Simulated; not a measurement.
# GaAs: one atom moved over a plane, part 2 of 2

This session takes GaAs and sets out to map the energy of atom 2 (As) over a plane.

DFT r2SCAN, scalar-relativistic, plane waves, PAW. The steps go on from the part before.

## (8) p = -0.225, q = -0.225

Input file input.yaml:

```yaml
crystal:
  lattice:
    - [0.0, 2.82685, 2.82685]
    - [2.82685, 0.0, 2.82685]
    - [2.82685, 2.82685, 0.0]
  atoms:
    - { symbol: Ga, position: [0.0, 0.0, 0.0] }
    - { symbol: As, position: [0.75, 0.6704061057, 0.75] }
basis:
  ecutwfc: 500
kpoints:
  mp_grid: { grid: [8, 8, 8] }
hamiltonian:
  xc: r2scan
scf:
  occupations: { method: gaussian, width: 0.05 }
output:
  forces: true
  stress: true
  eigenvalues: true
```

Started as:

```
$ dft run input.yaml --threads 1 --pin off --max-ram 2560MiB --backend cpu --events-out ev --progress --plain --runs-dir out
```

The program printed:

```text
Warning: RAYON_NUM_THREADS=1 ignored (pool sized by the plan → 1); use --threads N
Engine: dft, x86_64-unknown-linux-gnu
Pseudopotentials: kind: paw
Pseudopotential: Ga, paw, valence charge 13, recommended cutoff 500 eV (meta_gga), Ga.paw
Pseudopotential: As, paw, valence charge 15, recommended cutoff 500 eV (meta_gga), As.paw
Functional definition: r2SCAN
  parameter k0 = 0.174
  parameter k1 = 0.065
  parameter a1 = 4.9479
  exchange = r2scan_x(k0 = k0, k1 = k1, a1 = a1)
  correlation = r2scan_c
Crystal: 2 atoms, lattice volume = 45.179 Å³
Basis set: ecut = 500 eV, 1139 PW (Γ), exchange–correlation on 120×120×120 points (64 copies of the dense FFT grid, shifted against one another)
Bands: 18, of which v1, the nominal top of the filled ones, is band 14 counted from 1 (13 counted from 0)
Symmetry: 2 space group operations
Space group: Cm (ITA 8), of the structure as read, at distance tolerance 3.6e-5 Å
k-points: 150 of 512 (time reversal used)
Non-local potential: Ga, projectors of the file, l = 0: 2, l = 1: 2, l = 2: 3, l = 3: 1
Non-local potential: As, projectors of the file, l = 0: 2, l = 1: 2, l = 2: 3, l = 3: 1
PAW form: soft (Blöchl's): semilocal exchange-correlation on the pseudo side does not see the compensation charge
PAW frozen core: Ga, regenerated for the run's functional (the file was generated under x = pbe(κ = 0.804, μ = 0.2195149727645171), c = pbe(β = 0.06672455060314922))
PAW frozen core: As, regenerated for the run's functional (the file was generated under x = pbe(κ = 0.804, μ = 0.2195149727645171), c = pbe(β = 0.06672455060314922))
PAW one-centre angular grid: Ga, 590 points (default); XC on 160 Gauss nodes
PAW one-centre angular grid: As, 590 points (default); XC on 160 Gauss nodes
Initial density: superposition of atomic densities (neutral atoms: chi_scale 0, normalization atom), corrected by the library's trained network
Initial wavefunctions: pseudopotential atomic-orbital guess
Functional: x = r2scan, c = r2scan; τ floored in thin density (d = 2e-4 eV/Å³)
SCF iter   1: F=—  HF=-8655.253743 eV  |F-HF|=—  |Δ(HF+E_count)|=         —  Δρ=7.79e-3  dr2=1.02e-2  dr2_τ=5.09e-3  ethr=1.77e-3  ⟨swp⟩=5.8  Hψ=13822  notcnv=0
preconditioner: auto → none  [insulator: Δε(μ)=0.092 eV  Ē_g=16.423 eV  σ=0.050 eV  W_gap=0.81  n_scr=14 (ndim 8)  ℏωp=23.4 eV  f_vac=0.077  D(μ)=0.04/eV (n_scr^D=0)  ε∞_Penn≈3.0]
SCF iter   2: F=—  HF=-8655.263382 eV  |F-HF|=—  |Δ(HF+E_count)|=   9.64e-3  Δρ=1.83e-3  dr2=1.24e-3  dr2_τ=3.23e-5  ethr=3.64e-5  ⟨swp⟩=2.0  Hψ=6600  notcnv=0
SCF iter   3: F=—  HF=-8655.263329 eV  |F-HF|=—  |Δ(HF+E_count)|=   5.30e-5  Δρ=1.55e-3  dr2=3.77e-4  dr2_τ=3.96e-6  ethr=4.41e-6  ⟨swp⟩=2.0  Hψ=4049  notcnv=0
SCF iter   4: F=—  HF=-8655.263496 eV  |F-HF|=—  |Δ(HF+E_count)|=   1.67e-4  Δρ=3.81e-4  dr2=5.57e-5  dr2_τ=6.57e-7  ethr=1.35e-6  ⟨swp⟩=2.0  Hψ=4644  notcnv=0
SCF iter   5: F=—  HF=-8655.263478 eV  |F-HF|=—  |Δ(HF+E_count)|=   1.73e-5  Δρ=4.45e-5  dr2=4.85e-7  dr2_τ=1.34e-8  ethr=1.99e-7  ⟨swp⟩=2.0  Hψ=4800  notcnv=0
SCF iter   6: F=—  HF=-8655.263478 eV  |F-HF|=—  |Δ(HF+E_count)|=   1.29e-7  Δρ=2.14e-5  dr2=2.01e-7  dr2_τ=3.01e-9  ethr=3.57e-10  ⟨swp⟩=6.6  Hψ=13095  notcnv=0
SCF iter   7: F=-8655.263478 eV  HF=-8655.263478 eV  |F-HF|=1.36e-9  |Δ(HF+E_count)|=   1.00e-8  Δρ=3.62e-6  dr2=4.78e-9  dr2_τ=6.43e-11  ethr=3.57e-10  ⟨swp⟩=4.8  Hψ=10430  notcnv=0
SCF 1 converged in 7 iterations: F = -8655.263478 eV  dr2 = 4.78e-9
SCF converged after 7 iterations
Free energy (F): -8655.263478 eV
Harris-Foulkes:  -8655.263478 eV  (|F-HF|=1.36e-9)
Internal energy: -8655.263456 eV  (E = F + TS)
E sigma→0 (E₀):  -8655.263467 eV
Entropy (-TS):   -0.000022 eV (-0.011 meV/atom)
Fermi energy:    8.667424 eV
--- Per-component energies (eV) ---
  E_band       = -333.474753
  E_kinetic    = 219.191330
  E_local      = -3942.613748  (includes V_loc(G=0)·N_el)
  E_nonlocal   = -243.209146
  E_hartree    = 1987.255546
  E_xc         = -136.948703
  E_vxc        = -144.384245  (∫ρ·V_xc dr)
  E_paw        = -3851.395925  (= ΣΔE_a)
  E_vpaw       = -204.512316  (= ΣTr[D̂ρ^β])
  E_aug_tail   = -0.000040  (compensation charges beyond the density's cutoff)
  E_vtau       = 7.543713  (kinetic-family band-sum trace: ∫τ·v_τ [+ j·A + Jᵃ·Aᵃ] dr)
  E_ewald      = -2685.432291
  E_core_change = -2.110478  (= ΣΔE_core)
  E_smearing   = -0.000022  (= −TS)
  E_closure    = 0.000000  (closes the sum)
  Σ components = -8655.263478   (vs F -8655.263478, Δ=0.00e0)
--- Forces (eV/Å), atoms counted from 1 ---
  atom   1  Ga    -2.22239748     1.41066420    -2.22239748
  atom   2  As     2.22239103    -1.41066641     2.22239103
  max |Σ_I F_I| component: 6.45e-6 eV/Å
--- Stress (GPa, compression-positive) ---
        2.861756      -6.351388       3.743969
       -6.351388       5.100220      -6.351388
        3.743969      -6.351388       2.861756
  P = ⅓ Tr σ = 3.6079 GPa (36.079 kbar)
--- Band table (eV; the first three rows and the last of 150) ---
  k-point 0: bands = ["-27.9013", "-27.8826", "-27.8513", "-27.8278", "-27.8266", "-7.6220", "-7.4838", "-7.4744", "-7.4003", "-7.3997", "-5.2689", "6.8745", "8.0281", "8.6041", "8.9402", "11.7619", "11.7718", "12.8746"]
  k-point 1: bands = ["-27.9011", "-27.8825", "-27.8513", "-27.8276", "-27.8265", "-7.6222", "-7.4871", "-7.4698", "-7.4010", "-7.3991", "-5.0887", "5.8183", "7.0419", "8.3513", "9.9371", "11.7954", "12.3711", "13.3494"]
  k-point 2: bands = ["-27.9009", "-27.8824", "-27.8514", "-27.8272", "-27.8263", "-7.6266", "-7.4869", "-7.4642", "-7.4021", "-7.3964", "-4.5820", "3.6666", "6.5215", "7.9876", "9.7410", "12.0232", "13.7920", "14.5297"]
  k-point 149: bands = ["-27.9008", "-27.8827", "-27.8504", "-27.8275", "-27.8253", "-7.6572", "-7.4825", "-7.4796", "-7.3992", "-7.3899", "-3.7369", "2.0411", "6.1016", "7.1742", "8.7307", "11.8530", "13.3547", "15.8303"]
```

Run time: 66 s. Hardware: 1 thread of AMD EPYC (Zen 3), shared host; peak memory 0.59 GiB.

## (9) Results of the scan

Energy above the undisturbed cell in eV/cell; points alike by symmetry are filled in, and a dash was not computed:

```csv
p \ q,-0.450,-0.225,0.000,0.225,0.450
-0.450,2.081,1.198,0.885,1.198,2.081
-0.225,1.198,0.490,0.236,0.490,1.198
0.000,0.885,0.236,0.000,0.236,0.885
0.225,1.198,0.490,0.236,0.490,1.198
0.450,2.081,1.198,0.885,1.198,2.081
```

Pressure in GPa:

| p \ q | -0.450 | -0.225 | 0.000 | 0.225 | 0.450 |
| --- | --- | --- | --- | --- | --- |
| -0.450 | 14.4 | 8.3 | 6.1 | 8.3 | 14.4 |
| -0.225 | 8.3 | 3.6 | 2.0 | 3.6 | 8.3 |
| 0.000 | 6.1 | 2.0 | 0.5 | 2.0 | 6.1 |
| 0.225 | 8.3 | 3.6 | 2.0 | 3.6 | 8.3 |
| 0.450 | 14.4 | 8.3 | 6.1 | 8.3 | 14.4 |

Gap on the mesh in eV:

```csv
p \ q,-0.450,-0.225,0.000,0.225,0.450
-0.450,0.00,0.00,0.00,0.00,0.00
-0.225,0.00,0.13,0.47,0.13,0.00
0.000,0.00,0.47,1.02,0.47,0.00
0.225,0.00,0.13,0.47,0.13,0.00
0.450,0.00,0.00,0.00,0.00,0.00
```

Where the gap reads zero, the mesh chosen for the insulator is on the coarse side.

## (10) Outcome

What follows sums up all 2 parts.

```
                         quantity                                       value
                    highest point  2.081 eV/cell at (p, q) = (-0.450, -0.450)
lowest point away from the origin            0.236 eV/cell at (-0.225, 0.000)
```

What this shows: The undisturbed cell is the lowest computed point. The gap on the mesh runs from 0.00 to 1.02 eV over the map.

The gaps are Kohn-Sham values of a semilocal functional, not quasiparticle or optical gaps. Such gaps usually fall short of the measured ones.
